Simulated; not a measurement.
# AlGeF (triplet): one geometry, many settings

What do other methods and options give for AlGeF (triplet) at this geometry, and how long do they take?

Program: an electronic-structure code, Gaussian basis. Level of theory: the settings change from run to run. These are calculated values, not measurements.

37 further runs of the same task are left out: 10 for a known fault of the program, 13 that didn't finish, 14 set aside as unsound or not needed. Runs told in other sessions of the task aren't counted.

## 1. The geometry

The geometry is a PBE0/def2-TZVP stationary point (not a proven minimum). No spin-orbit coupling is included. The filled d shell of Ge may be among the frozen orbitals whatever the setting's name suggests.

3 atoms, charge 0, spin multiplicity 3.

Atoms are counted from 1 here; the program's logs count them from 0.

Bond lengths: F1–Al2 1.648 Å, Al2–Ge3 2.413 Å. Angles: F1–Al2–Ge3 180.0°.

Coordinates:

```
F     0.0000    0.0000   -1.9031
Al    0.0000    0.0000   -0.2549
Ge    0.0000    0.0000    2.1580
```

## 2. MP2 on UHF/6-31G

The input, in.yaml:

```yaml
crystal:
  periodic: [false, false, false]
  atoms:
    - {symbol: F, position_ang: [0.000000, 0.000000, -1.903100]}
    - {symbol: Al, position_ang: [0.000000, 0.000000, -0.254900]}
    - {symbol: Ge, position_ang: [0.000000, 0.000000, 2.158000]}
basis:
  gaussian: {orbitals: 6-31G}
magnetization: {spin_polarized: true, initial_magnetization: 2}
correlation: {method: mp2, electrons: outside_noble_gas}
scf: {lower_state_search: light}
```

Started as:

```
dft run in.yaml --threads 1 --pin off --events-out ev --progress --plain --max-ram 2393MiB
```

What it wrote:

```text
Functional definition: HF
  name "HF"
  cite "Fock, Z. Phys. 61, 126 (1930) doi:10.1007/BF01340294"
  parent pbe
  exchange = exact_x
  correlation = 0
468 factors; integrals over basis functions are off by at most 2.9e-4 eV
mean field evaluation 1: about -65750.9763 eV, gradient 2.0e1 eV
mean field evaluation 2: about -65751.0072 eV, gradient 2.0e1 eV
mean field evaluation 4: about -65752.7371 eV, gradient 1.5e0 eV
mean field evaluation 8: about -65752.7730 eV, gradient 9.2e-2 eV
mean field -65752.77326903 eV, -2416.3698488064 hartree, gradient 5.8e-6 eV, S^2 2.005541; 0 other end points of the search recorded, 0 dependent functions left out
20 core orbitals not correlated: weight in the atoms' cores, before any rotation towards them, 0.999 or more for the frozen orbitals, at most 0.000 for the correlated occupied ones
reference -65752.77326903 eV, -2416.3698488064 hartree; 8, 6 occupied and 23, 25 virtual orbitals, 468 factors
second order -4.97032178 eV of doubles, -0.00000000 eV of singles
Total energy: -65757.74359081 eV, -2416.5525047628 hartree
```

Wall time 1.2 s (1 thread of Arm Neoverse N1, shared host).

From the report: ⟨S²⟩ of the determinant 2.006 (pure triplet: 2.00).

## 3. CCSD(T) on UHF/6-31G

in.yaml: that of step 2 with these lines changed.

```diff
@@ -9,3 +9,2 @@
 magnetization: {spin_polarized: true, initial_magnetization: 2}
-correlation: {method: mp2, electrons: outside_noble_gas}
-scf: {lower_state_search: light}
+correlation: {method: ccsd_t, electrons: valence}
```

The command is unchanged.

What it wrote, shortened:

```text
Functional definition: HF
  name "HF"
  cite "Fock, Z. Phys. 61, 126 (1930) doi:10.1007/BF01340294"
  parent pbe
[...]
468 factors; integrals over basis functions are off by at most 2.9e-4 eV
[...]
mean field -65752.77326903 eV, -2416.3698488064 hartree, gradient 5.8e-6 eV, S^2 2.005541; 2 other end points of the search recorded, 0 dependent functions left out
determinant -65752.77326903 eV, -2416.3698488064 hartree, with singles and doubles -65762.00939044 eV, -2416.7092700079 hartree
determinant -65750.38951183 eV, -2416.2822473452 hartree, with singles and doubles -65759.74147379 eV, -2416.6259256080 hartree
determinant -65750.16029142 eV, -2416.2738236505 hartree, with singles and doubles -65759.44808223 eV, -2416.6151436670 hartree
15 core orbitals not correlated: weight in the atoms' cores, before any rotation towards them, 1.000 or more for the frozen orbitals, at most 0.000 for the correlated occupied ones
reference -65752.77326903 eV, -2416.3698488064 hartree; 13, 11 occupied and 23, 25 virtual orbitals, 468 factors
second order -9.24100481 eV of doubles, -0.00000000 eV of singles
cycle   1  -9.23779088 eV  change   -1.7e-3 eV  update   1.5e-3
[...]
cycle   7  -9.23781315 eV  change   -1.4e-5 eV  update   8.5e-6
perturbative correction -0.16175302 eV, -0.0059443137 hartree
Total energy: -65762.17283520 eV, -2416.7152764917 hartree
```

Run time: 7.5 s. Hardware: 1 thread of Arm Neoverse N1, shared host.

From the report: ⟨S²⟩ of the determinant 2.006 (pure triplet: 2.00); correlation -9.3996 eV; T1 0.019; largest double amplitude 0.07.

## 4. CCSD/cc-pVDZ

The input, in.yaml:

```yaml
crystal:
  periodic: [false, false, false]
  atoms:
    - {symbol: F, position_ang: [0.000000, 0.000000, -1.903100]}
    - {symbol: Al, position_ang: [0.000000, 0.000000, -0.254900]}
    - {symbol: Ge, position_ang: [0.000000, 0.000000, 2.158000]}
basis:
  gaussian: {orbitals: cc-pVDZ}
magnetization: {spin_polarized: false, initial_magnetization: 2}
hamiltonian: {xc: {name: PBE}}
correlation: {method: ccsd, electrons: outside_noble_gas}
accuracy: high
```

The command is unchanged.

What it wrote, shortened:

```text
Functional definition: PBE
  name "PBE"
  cite "Perdew, Burke & Ernzerhof, Phys. Rev. Lett. 77, 3865 (1996) doi:10.1103/PhysRevLett.77.3865"
  parent pbe
[...]
1116 factors; integrals over basis functions are off by at most 4.4e-9 eV
[...]
mean field -65816.92886769 eV, -2418.7275235707 hartree, gradient 3.1e-8 eV, S^2 2.000000; 1 other end points of the search recorded, 0 dependent functions left out
20 core orbitals not correlated: weight in the atoms' cores, before any rotation towards them, 0.999 or more for the frozen orbitals, at most 0.000 for the correlated occupied ones
reference -65761.70977333 eV, -2416.6982592821 hartree; 8, 6 occupied and 31, 33 virtual orbitals, 1116 factors
second order -8.58312860 eV of doubles, -0.52646165 eV of singles
cycle   1  -8.75798589 eV  change    3.3e-1 eV  update   1.1e-1
[...]
cycle  24  -9.16835424 eV  change  -8.9e-10 eV  update  8.1e-10
Total energy: -65770.87812757 eV, -2417.0351900859 hartree
```

Run time: 16 s. Hardware: 1 thread of Arm Neoverse N1, shared host.

From the report: correlation -9.1684 eV; T1 0.024; largest double amplitude 0.08. The orbitals are Kohn-Sham ones, so correlation energy and T1 don't compare with those on Hartree-Fock orbitals.

## 5. CCSD(T) on ROHF/cc-pVDZ

in.yaml: that of step 4 with these lines changed.

```diff
@@ -9,4 +9,4 @@
 magnetization: {spin_polarized: false, initial_magnetization: 2}
-hamiltonian: {xc: {name: PBE}}
-correlation: {method: ccsd, electrons: outside_noble_gas}
+correlation: {method: ccsd_t, electrons: outside_noble_gas}
 accuracy: high
+output: {forces: true}
```

Same command.

What it wrote, shortened:

```text
Functional definition: HF
  name "HF"
  cite "Fock, Z. Phys. 61, 126 (1930) doi:10.1007/BF01340294"
  parent pbe
[...]
1116 factors; integrals over basis functions are off by at most 4.4e-9 eV
[...]
mean field -65762.65034887 eV, -2416.7328247957 hartree, gradient 2.9e-8 eV, S^2 2.000000; 2 other end points of the search recorded, 0 dependent functions left out
[...]
determinant -65762.65034887 eV, -2416.7328247957 hartree, with singles and doubles -65771.27399938 eV, -2417.0497381064 hartree
determinant -65760.17250717 eV, -2416.6417657926 hartree, with singles and doubles -65768.88831391 eV, -2416.9620657826 hartree
determinant -65759.91878785 eV, -2416.6324417796 hartree, with singles and doubles -65768.71566996 eV, -2416.9557212343 hartree
20 core orbitals not correlated: weight in the atoms' cores, before any rotation towards them, 1.000 or more for the frozen orbitals, at most 0.000 for the correlated occupied ones
reference -65762.65034887 eV, -2416.7328247957 hartree; 8, 6 occupied and 31, 33 virtual orbitals, 1116 factors
second order -8.01165669 eV of doubles, -0.05016865 eV of singles
cycle   1  -8.62349037 eV  change    1.6e-4 eV  update   7.2e-4
[...]
cycle  20  -8.62332715 eV  change  -4.4e-11 eV  update  7.2e-10
perturbative correction -0.22833235 eV, -0.0083910592 hartree
[...]
Total energy: -65771.50200837 eV, -2417.0581172825 hartree
Atom 0 at     0.000000     0.000000    -1.903100 Å, force    -0.000000    -0.000000    -1.582211 eV/Å
Atom 1 at     0.000000     0.000000    -0.254900 Å, force     0.000000     0.000000     1.086446 eV/Å
Atom 2 at     0.000000     0.000000     2.158000 Å, force    -0.000000    -0.000000     0.495765 eV/Å
Dipole moment:    -0.000000    -0.000000    -0.014207 e Å
```

Wall time 33 s (1 thread of Arm Neoverse N1, shared host).

From the report: correlation -8.8517 eV; T1 0.020; largest double amplitude 0.08.

## 6. All runs side by side

Where basis and cores are those of an earlier UCCSDT(Q)/cc-pVDZ run (-65771.5670 eV), and the records show the same count of frozen orbitals and kind of state, the miss against it is given; a blank cell means that this couldn't be shown.

```
                         level         correlated  functions  energy (eV)  from UCCSDT(Q) (meV)   time
              MP2 on UHF/6-31G  outside noble gas         51  -65757.7436                        1.2 s
          CCSD(T) on UHF/6-31G            valence         51  -65762.1728                        7.5 s
CCSD/cc-pVDZ (on PBE orbitals)  outside noble gas         59  -65770.8781                 688.9   16 s
       CCSD(T) on ROHF/cc-pVDZ  outside noble gas         59  -65771.5020                  65.0   33 s
```

## 7. Outcome

| quantity | value |
| --- | --- |
| runs | 4 |
| quickest | MP2 on UHF/6-31G, 1.2 s |
| slowest | CCSD(T) on ROHF/cc-pVDZ, 33 s |

What this shows: Total energies in different bases, with other cores or another treatment of relativity can't be set against each other. «valence» and «outside noble gas» are the program's key words; the logs give how many orbitals each freezes, and for Ga to Kr the 3d shell needn't follow the word's plain sense. CCSD(T) on ROHF/cc-pVDZ took 27 times as long as MP2 on UHF/6-31G; the jobs differ in more than the method. Among the correlated runs with a miss given, it spans +65 to +689 meV. Cores frozen from Kohn-Sham orbitals shift the total energy.
